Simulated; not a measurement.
# InSe: rattled cells

This session takes InSe and sets out to compute energies and forces of randomly disturbed cells.

A COD entry behind a cell of this session may itself be a prediction, so a difference from it is no test against experiment.

Program: an electronic-structure code. Level of theory: DFT PBEsol, scalar-relativistic, plane waves, PAW. These are calculated values, not measurements.

### 1 Starting point

It takes space group R3m (No. 160, trigonal). The conventional cell has a = 4.000 Å, b = 4.000 Å, c = 24.950 Å, α = 90.00°, β = 90.00°, γ = 120.00°. In (site symmetry 3m) is surrounded by 3 Se at 2.64 Å and 1 In at 2.80 Å. Se (site symmetry 3m) has 3 In at 2.64 Å in its first shell of neighbours.

Coordinates:

```
CELL_PARAMETERS angstrom
2.00000 1.15470 8.31667
-2.00000 1.15470 8.31667
0.00000 -2.30940 8.31667
ATOMIC_POSITIONS crystal
In 0.00000 0.00000 0.00000
In 0.11220 0.11220 0.11220
Se 0.61550 0.61550 0.61550
Se 0.83000 0.83000 0.83000
```

The cell is taken as given, not relaxed at this level.

### 2 Zero of energy

The reference gives a free energy of -21901.1564 eV, pressure 0.24 GPa, largest force 0.156 eV/Å and gap on the mesh 0.30 eV. It was computed beforehand with the settings of the runs below.

### 3 Next: rattled cells

All atoms are moved at random with no net shift, in some cells together with a random strain.

### 4 At rms move = 0.229 Å

Input file input.yaml:

```yaml
crystal:
  lattice:
    - [1.9999996503, 1.1547003365, 8.31667]
    - [-1.9999996503, 1.1547003365, 8.31667]
    - [0.0, -2.309400673, 8.31667]
  atoms:
    - { symbol: In, position: [-0.011798506, 0.0352403238, -0.0375587739] }
    - { symbol: In, position: [0.0710220294, 0.0833876488, 0.1935489486] }
    - { symbol: Se, position: [0.6780982256, 0.5661653161, 0.6129079458] }
    - { symbol: Se, position: [0.820378251, 0.8729067114, 0.7888018795] }
basis:
  ecutwfc: 420
kpoints:
  mp_grid: { grid: [12, 12, 12] }
hamiltonian:
  xc: pbesol
scf:
  occupations: { method: gaussian, width: 0.03 }
output:
  forces: true
  stress: true
  eigenvalues: true
```

The run is started by

```bash
> dft run input.yaml --threads 2 --pin off --max-ram 5120MiB --backend cpu --events-out ev --progress --plain --runs-dir out
```

Standard output (excerpt; [...] marks lines left out):

```text
Warning: RAYON_NUM_THREADS=2 ignored (pool sized by the plan → 2); use --threads N
[...]
Pseudopotentials: kind: paw
Pseudopotential: In, paw, valence charge 13, recommended cutoff 420 eV (normal), In.paw
Pseudopotential: Se, paw, valence charge 16, recommended cutoff 420 eV (normal), Se.paw
Functional definition: PBEsol
[...]
Crystal: 4 atoms, lattice volume = 115.239 Å³
Basis set: ecut = 420 eV, 2283 PW (Γ), FFT grids on a1−a3, a2−a3, a3, exchange–correlation on 54×54×120 points (8 copies of the dense FFT grid, shifted against one another)
Bands: 35, of which v1, the nominal top of the filled ones, is band 29 counted from 1 (28 counted from 0)
Symmetry: 1 space group operations
Space group: P1 (ITA 1), of the structure as read, at distance tolerance 4.9e-5 Å
k-points: 868 of 1728 (time reversal used)
[...]
SCF iter   1: F=—  HF=-21899.411518 eV  |F-HF|=—  |Δ(HF+E_count)|=         —  Δρ=4.96e-3  dr2=7.81e-2  ethr=1.77e-3  ⟨swp⟩=6.8  Hψ=134790  notcnv=0
[...]
SCF iter   7: F=-21899.393789 eV  HF=-21899.393789 eV  |F-HF|=2.61e-8  |Δ(HF+E_count)|=   2.88e-7  Δρ=5.49e-6  dr2=4.70e-8  ethr=1.72e-10  ⟨swp⟩=7.2  Hψ=128100  notcnv=0
[...]
SCF converged after 7 iterations
Free energy (F): -21899.393789 eV
[...]
E sigma→0 (E₀):  -21899.393784 eV
Entropy (-TS):   -0.000011 eV (-0.003 meV/atom)
Fermi energy:    7.709684 eV
[...]
--- Forces (eV/Å), atoms counted from 1 ---
  atom   1  In     3.41230696    -1.87740238     3.31124658
  atom   2  In     0.02469387     5.00488943    -3.75940914
  atom   3  Se    -3.50707240     1.80570864    -2.45451983
  atom   4  Se     0.07005886    -4.93318840     2.90260259
[...]
--- Stress (GPa, compression-positive) ---
        6.437932      -3.976911       5.309371
       -3.976911      14.577641      -9.722723
        5.309370      -9.722721       4.964446
  P = ⅓ Tr σ = 8.6600 GPa (86.600 kbar)
--- Band table (eV; the first three rows and the last of 868) ---
[...]
```

Run time: 2 min. Hardware: 2 threads of Arm Neoverse V2, shared host; peak memory 2.3 GiB.

### 5 At rms move = 0.083 Å

Input file input.yaml:

```yaml
crystal:
  lattice:
    - [2.1807389906, 1.1360804406, 8.1590066826]
    - [-1.8620449654, 0.9797719198, 8.1040690167]
    - [0.0239798628, -2.4640663201, 8.1798844567]
  atoms:
    - { symbol: In, position: [0.0070108413, -0.009265489, -0.0019582316] }
    - { symbol: In, position: [0.11067604, 0.1284537621, 0.0897199475] }
    - { symbol: Se, position: [0.6222424259, 0.6172410188, 0.6104280541] }
    - { symbol: Se, position: [0.8177706928, 0.8212707081, 0.85951023] }
basis:
  ecutwfc: 420
kpoints:
  mp_grid: { grid: [12, 12, 12] }
hamiltonian:
  xc: pbesol
scf:
  occupations: { method: gaussian, width: 0.03 }
output:
  forces: true
  stress: true
  eigenvalues: true
```

The run is started by

```bash
> dft run input.yaml --threads 2 --pin off --max-ram 5120MiB --backend cpu --events-out ev --progress --plain --runs-dir out
```

Standard output (excerpt; [...] marks lines left out):

```text
[...]
SCF converged after 7 iterations
Free energy (F): -21900.911904 eV
[...]
E sigma→0 (E₀):  -21900.911904 eV
Entropy (-TS):   -0.000000 eV (-0.000 meV/atom)
Fermi energy:    7.403684 eV
[...]
--- Forces (eV/Å), atoms counted from 1 ---
  atom   1  In     0.10137508     0.21864817    -0.02507217
  atom   2  In     0.64790174    -0.57491822     0.79185549
  atom   3  Se    -0.09659043    -0.29946773    -0.30208043
  atom   4  Se    -0.65269724     0.65573464    -0.46471489
[...]
--- Stress (GPa, compression-positive) ---
        0.014833      -2.451847      -1.530388
       -2.451847      -0.789956       1.979959
       -1.530388       1.979958       1.451255
  P = ⅓ Tr σ = 0.2254 GPa (2.254 kbar)
--- Band table (eV; the first three rows and the last of 868) ---
[...]
```

Wall time 2 min (2 threads of Arm Neoverse V2, shared host); peak memory 2.3 GiB.

### 6 Point rms move = 0.065 Å

Input file input.yaml:

```yaml
crystal:
  lattice:
    - [1.9999996503, 1.1547003365, 8.31667]
    - [-1.9999996503, 1.1547003365, 8.31667]
    - [0.0, -2.309400673, 8.31667]
  atoms:
    - { symbol: In, position: [-0.0031128985, 0.0104357724, -0.0123123216] }
    - { symbol: In, position: [0.1098329898, 0.0984891923, 0.1314192004] }
    - { symbol: Se, position: [0.6327828077, 0.6108210654, 0.6087333786] }
    - { symbol: Se, position: [0.818197101, 0.8379539699, 0.8298597426] }
basis:
  ecutwfc: 420
kpoints:
  mp_grid: { grid: [12, 12, 12] }
hamiltonian:
  xc: pbesol
scf:
  occupations: { method: gaussian, width: 0.03 }
output:
  forces: true
  stress: true
  eigenvalues: true
```

The run is started by

```bash
> dft run input.yaml --threads 2 --pin off --max-ram 5120MiB --backend cpu --events-out ev --progress --plain --runs-dir out
```

Standard output (excerpt; [...] marks lines left out):

```text
[...]
SCF converged after 7 iterations
Free energy (F): -21901.059874 eV
[...]
E sigma→0 (E₀):  -21901.059874 eV
Entropy (-TS):   -0.000000 eV (-0.000 meV/atom)
Fermi energy:    7.572732 eV
[...]
--- Forces (eV/Å), atoms counted from 1 ---
  atom   1  In     0.44712767    -0.09578749     1.03218359
  atom   2  In    -0.30813324     0.36403808    -0.86336163
  atom   3  Se    -0.46558964     0.05732916    -0.62629473
  atom   4  Se     0.32659269    -0.32558041     0.45744190
[...]
--- Stress (GPa, compression-positive) ---
        1.884737      -0.198088       1.294286
       -0.198088       2.645219      -0.492118
        1.294286      -0.492117       0.449525
  P = ⅓ Tr σ = 1.6598 GPa (16.598 kbar)
--- Band table (eV; the first three rows and the last of 868) ---
[...]
```

Run time: 1.9 min. Hardware: 2 threads of Arm Neoverse V2, shared host; peak memory 2.3 GiB.

### 7 At rms move = 0.190 Å

Input file input.yaml:

```yaml
crystal:
  lattice:
    - [1.9999996503, 1.1547003365, 8.31667]
    - [-1.9999996503, 1.1547003365, 8.31667]
    - [0.0, -2.309400673, 8.31667]
  atoms:
    - { symbol: In, position: [0.0053258138, 0.0338518251, -0.0527728074] }
    - { symbol: In, position: [0.0652063407, 0.1453539612, 0.1327506606] }
    - { symbol: Se, position: [0.6622061245, 0.5444361146, 0.6382335272] }
    - { symbol: Se, position: [0.824961721, 0.834058099, 0.8394886196] }
basis:
  ecutwfc: 420
kpoints:
  mp_grid: { grid: [12, 12, 12] }
hamiltonian:
  xc: pbesol
scf:
  occupations: { method: gaussian, width: 0.03 }
output:
  forces: true
  stress: true
  eigenvalues: true
```

The run is started by

```bash
> dft run input.yaml --threads 2 --pin off --max-ram 5120MiB --backend cpu --events-out ev --progress --plain --runs-dir out
```

Standard output (excerpt; [...] marks lines left out):

```text
Warning: RAYON_NUM_THREADS=2 ignored (pool sized by the plan → 2); use --threads N
[...]
[... 4 set-up lines as earlier in the session ...]
[...]
Crystal: 4 atoms, lattice volume = 115.239 Å³
Basis set: ecut = 420 eV, 2283 PW (Γ), FFT grids on a1−a3, a2−a3, a3, exchange–correlation on 54×54×120 points (8 copies of the dense FFT grid, shifted against one another)
Bands: 35, of which v1, the nominal top of the filled ones, is band 29 counted from 1 (28 counted from 0)
[... 2 set-up lines as earlier in the session ...]
k-points: 868 of 1728 (time reversal used)
[...]
SCF iter   1: F=—  HF=-21900.347176 eV  |F-HF|=—  |Δ(HF+E_count)|=         —  Δρ=4.64e-3  dr2=6.25e-2  ethr=1.77e-3  ⟨swp⟩=6.8  Hψ=134150  notcnv=0
[...]
SCF iter   7: F=-21900.333259 eV  HF=-21900.333259 eV  |F-HF|=2.55e-8  |Δ(HF+E_count)|=   5.95e-8  Δρ=5.22e-6  dr2=3.68e-8  ethr=1.72e-10  ⟨swp⟩=7.1  Hψ=125552  notcnv=0
[...]
SCF converged after 7 iterations
Free energy (F): -21900.333259 eV
[...]
E sigma→0 (E₀):  -21900.333253 eV
Entropy (-TS):   -0.000013 eV (-0.003 meV/atom)
Fermi energy:    7.544259 eV
[...]
--- Forces (eV/Å), atoms counted from 1 ---
  atom   1  In     3.32237921    -2.04431915     2.85147917
  atom   2  In     0.72786928     0.10979378    -0.79790059
  atom   3  Se    -3.47096917     1.99828806    -2.06583729
  atom   4  Se    -0.57929122    -0.06375422     0.01222463
[...]
--- Stress (GPa, compression-positive) ---
        6.793804      -4.654733       4.909693
       -4.654733       1.732425      -3.042216
        4.909692      -3.042215       1.096954
  P = ⅓ Tr σ = 3.2077 GPa (32.077 kbar)
--- Band table (eV; the first three rows and the last of 868) ---
[...]
```

Wall time 1.9 min (2 threads of Arm Neoverse V2, shared host); peak memory 2.3 GiB.

### 8 At rms move = 0.125 Å

Input file input.yaml:

```yaml
crystal:
  lattice:
    - [1.9999996503, 1.1547003365, 8.31667]
    - [-1.9999996503, 1.1547003365, 8.31667]
    - [0.0, -2.309400673, 8.31667]
  atoms:
    - { symbol: In, position: [0.027217546, -0.0026080924, -0.0206692819] }
    - { symbol: In, position: [0.0784832588, 0.1234117714, 0.1210279977] }
    - { symbol: Se, position: [0.620454734, 0.6356196708, 0.6040593308] }
    - { symbol: Se, position: [0.8315444612, 0.8012766502, 0.8532819534] }
basis:
  ecutwfc: 420
kpoints:
  mp_grid: { grid: [12, 12, 12] }
hamiltonian:
  xc: pbesol
scf:
  occupations: { method: gaussian, width: 0.03 }
output:
  forces: true
  stress: true
  eigenvalues: true
```

The run is started by

```bash
> dft run input.yaml --threads 2 --pin off --max-ram 5120MiB --backend cpu --events-out ev --progress --plain --runs-dir out
```

Standard output (excerpt; [...] marks lines left out):

```text
[...]
SCF converged after 7 iterations
Free energy (F): -21900.993290 eV
[...]
E sigma→0 (E₀):  -21900.993290 eV
Fermi energy:    7.524142 eV
[...]
--- Forces (eV/Å), atoms counted from 1 ---
  atom   1  In    -0.51854675    -0.18391342    -0.10942613
  atom   2  In     0.64051381    -0.27876047     1.03065640
  atom   3  Se     0.56973900     0.13833157    -0.62709437
  atom   4  Se    -0.69170459     0.32434384    -0.29415018
[...]
--- Stress (GPa, compression-positive) ---
        1.225829       0.042229      -2.354035
        0.042229       0.325079       0.438450
       -2.354034       0.438450       3.248060
  P = ⅓ Tr σ = 1.5997 GPa (15.997 kbar)
--- Band table (eV; the first three rows and the last of 868) ---
[...]
```

Wall time 2.1 min (2 threads of Arm Neoverse V2, shared host); peak memory 2.3 GiB.

### 9 rms move = 0.069 Å

Input file input.yaml:

```yaml
crystal:
  lattice:
    - [1.9844464208, 0.9751826835, 8.2714057644]
    - [-2.0273368624, 0.9954659814, 8.2789039262]
    - [-0.0038793695, -2.4196734486, 8.3374981953]
  atoms:
    - { symbol: In, position: [0.0173476977, -0.0072461518, -0.0105446768] }
    - { symbol: In, position: [0.1175373353, 0.0900864401, 0.1300528977] }
    - { symbol: Se, position: [0.5970522304, 0.640772536, 0.6098286228] }
    - { symbol: Se, position: [0.8257627366, 0.8340871756, 0.8283631563] }
basis:
  ecutwfc: 420
kpoints:
  mp_grid: { grid: [12, 12, 12] }
hamiltonian:
  xc: pbesol
scf:
  occupations: { method: gaussian, width: 0.03 }
output:
  forces: true
  stress: true
  eigenvalues: true
```

The run is started by

```bash
> dft run input.yaml --threads 2 --pin off --max-ram 5120MiB --backend cpu --events-out ev --progress --plain --runs-dir out
```

Standard output (excerpt; [...] marks lines left out):

```text
[...]
SCF converged after 7 iterations
Free energy (F): -21901.038975 eV
[...]
E sigma→0 (E₀):  -21901.038975 eV
Fermi energy:    7.793089 eV
[...]
--- Forces (eV/Å), atoms counted from 1 ---
  atom   1  In    -0.70891820     0.14016670     0.58031672
  atom   2  In    -0.47975216     0.21309394    -0.55526127
  atom   3  Se     0.72795291    -0.23342913    -0.38701828
  atom   4  Se     0.46072331    -0.11983457     0.36197936
[...]
--- Stress (GPa, compression-positive) ---
        1.409168       1.884666      -0.478304
        1.884666       3.239879       0.640547
       -0.478304       0.640547       1.089897
  P = ⅓ Tr σ = 1.9130 GPa (19.130 kbar)
--- Band table (eV; the first three rows and the last of 868) ---
[...]
```

Wall time 2.1 min (2 threads of Arm Neoverse V2, shared host); peak memory 2.3 GiB.

### 10 rms move = 0.108 Å

Input file input.yaml:

```yaml
crystal:
  lattice:
    - [2.0589845854, 1.1719237675, 8.3448250729]
    - [-2.0183334816, 1.1781399844, 8.3341861921]
    - [0.0257089536, -2.2850332019, 8.3304766824]
  atoms:
    - { symbol: In, position: [0.0009924045, -0.037342523, 0.0308967236] }
    - { symbol: In, position: [0.1241480535, 0.0979287503, 0.1209573912] }
    - { symbol: Se, position: [0.6078368485, 0.6487402756, 0.5916013219] }
    - { symbol: Se, position: [0.8247226936, 0.8483734972, 0.8142445633] }
basis:
  ecutwfc: 420
kpoints:
  mp_grid: { grid: [12, 12, 12] }
hamiltonian:
  xc: pbesol
scf:
  occupations: { method: gaussian, width: 0.03 }
output:
  forces: true
  stress: true
  eigenvalues: true
```

The run is started by

```bash
> dft run input.yaml --threads 2 --pin off --max-ram 5120MiB --backend cpu --events-out ev --progress --plain --runs-dir out
```

Standard output (excerpt; [...] marks lines left out):

```text
Warning: RAYON_NUM_THREADS=2 ignored (pool sized by the plan → 2); use --threads N
[...]
[... 4 set-up lines as earlier in the session ...]
[...]
Crystal: 4 atoms, lattice volume = 117.608 Å³
Basis set: ecut = 420 eV, 2305 PW (Γ), FFT grids on a1−a3, a2−a3, a3, exchange–correlation on 54×54×120 points (8 copies of the dense FFT grid, shifted against one another)
Bands: 35, of which v1, the nominal top of the filled ones, is band 29 counted from 1 (28 counted from 0)
[... 2 set-up lines as earlier in the session ...]
k-points: 868 of 1728 (time reversal used)
[...]
SCF iter   1: F=—  HF=-21900.876175 eV  |F-HF|=—  |Δ(HF+E_count)|=         —  Δρ=4.48e-3  dr2=5.60e-2  ethr=1.77e-3  ⟨swp⟩=6.8  Hψ=133429  notcnv=0
[...]
SCF iter   7: F=-21900.863432 eV  HF=-21900.863432 eV  |F-HF|=1.98e-8  |Δ(HF+E_count)|=   1.03e-7  Δρ=3.98e-6  dr2=2.17e-8  ethr=1.72e-10  ⟨swp⟩=5.6  Hψ=124704  notcnv=0
[...]
SCF converged after 7 iterations
Free energy (F): -21900.863432 eV
[...]
E sigma→0 (E₀):  -21900.863428 eV
Entropy (-TS):   -0.000007 eV (-0.002 meV/atom)
Fermi energy:    7.284448 eV
[...]
--- Forces (eV/Å), atoms counted from 1 ---
  atom   1  In    -0.48374091     1.33750491     1.22558692
  atom   2  In    -0.43987581     0.57978069    -0.99354387
  atom   3  Se     0.48797381    -1.31104074    -0.69477337
  atom   4  Se     0.43564517    -0.60624654     0.46273675
[...]
--- Stress (GPa, compression-positive) ---
       -1.004029       1.591954      -0.172429
        1.591954       4.522641       1.029698
       -0.172429       1.029698       0.038603
  P = ⅓ Tr σ = 1.1857 GPa (11.857 kbar)
--- Band table (eV; the first three rows and the last of 868) ---
[...]
```

Wall time 2.1 min (2 threads of Arm Neoverse V2, shared host); peak memory 2.3 GiB.

[end of part 1 of 2]
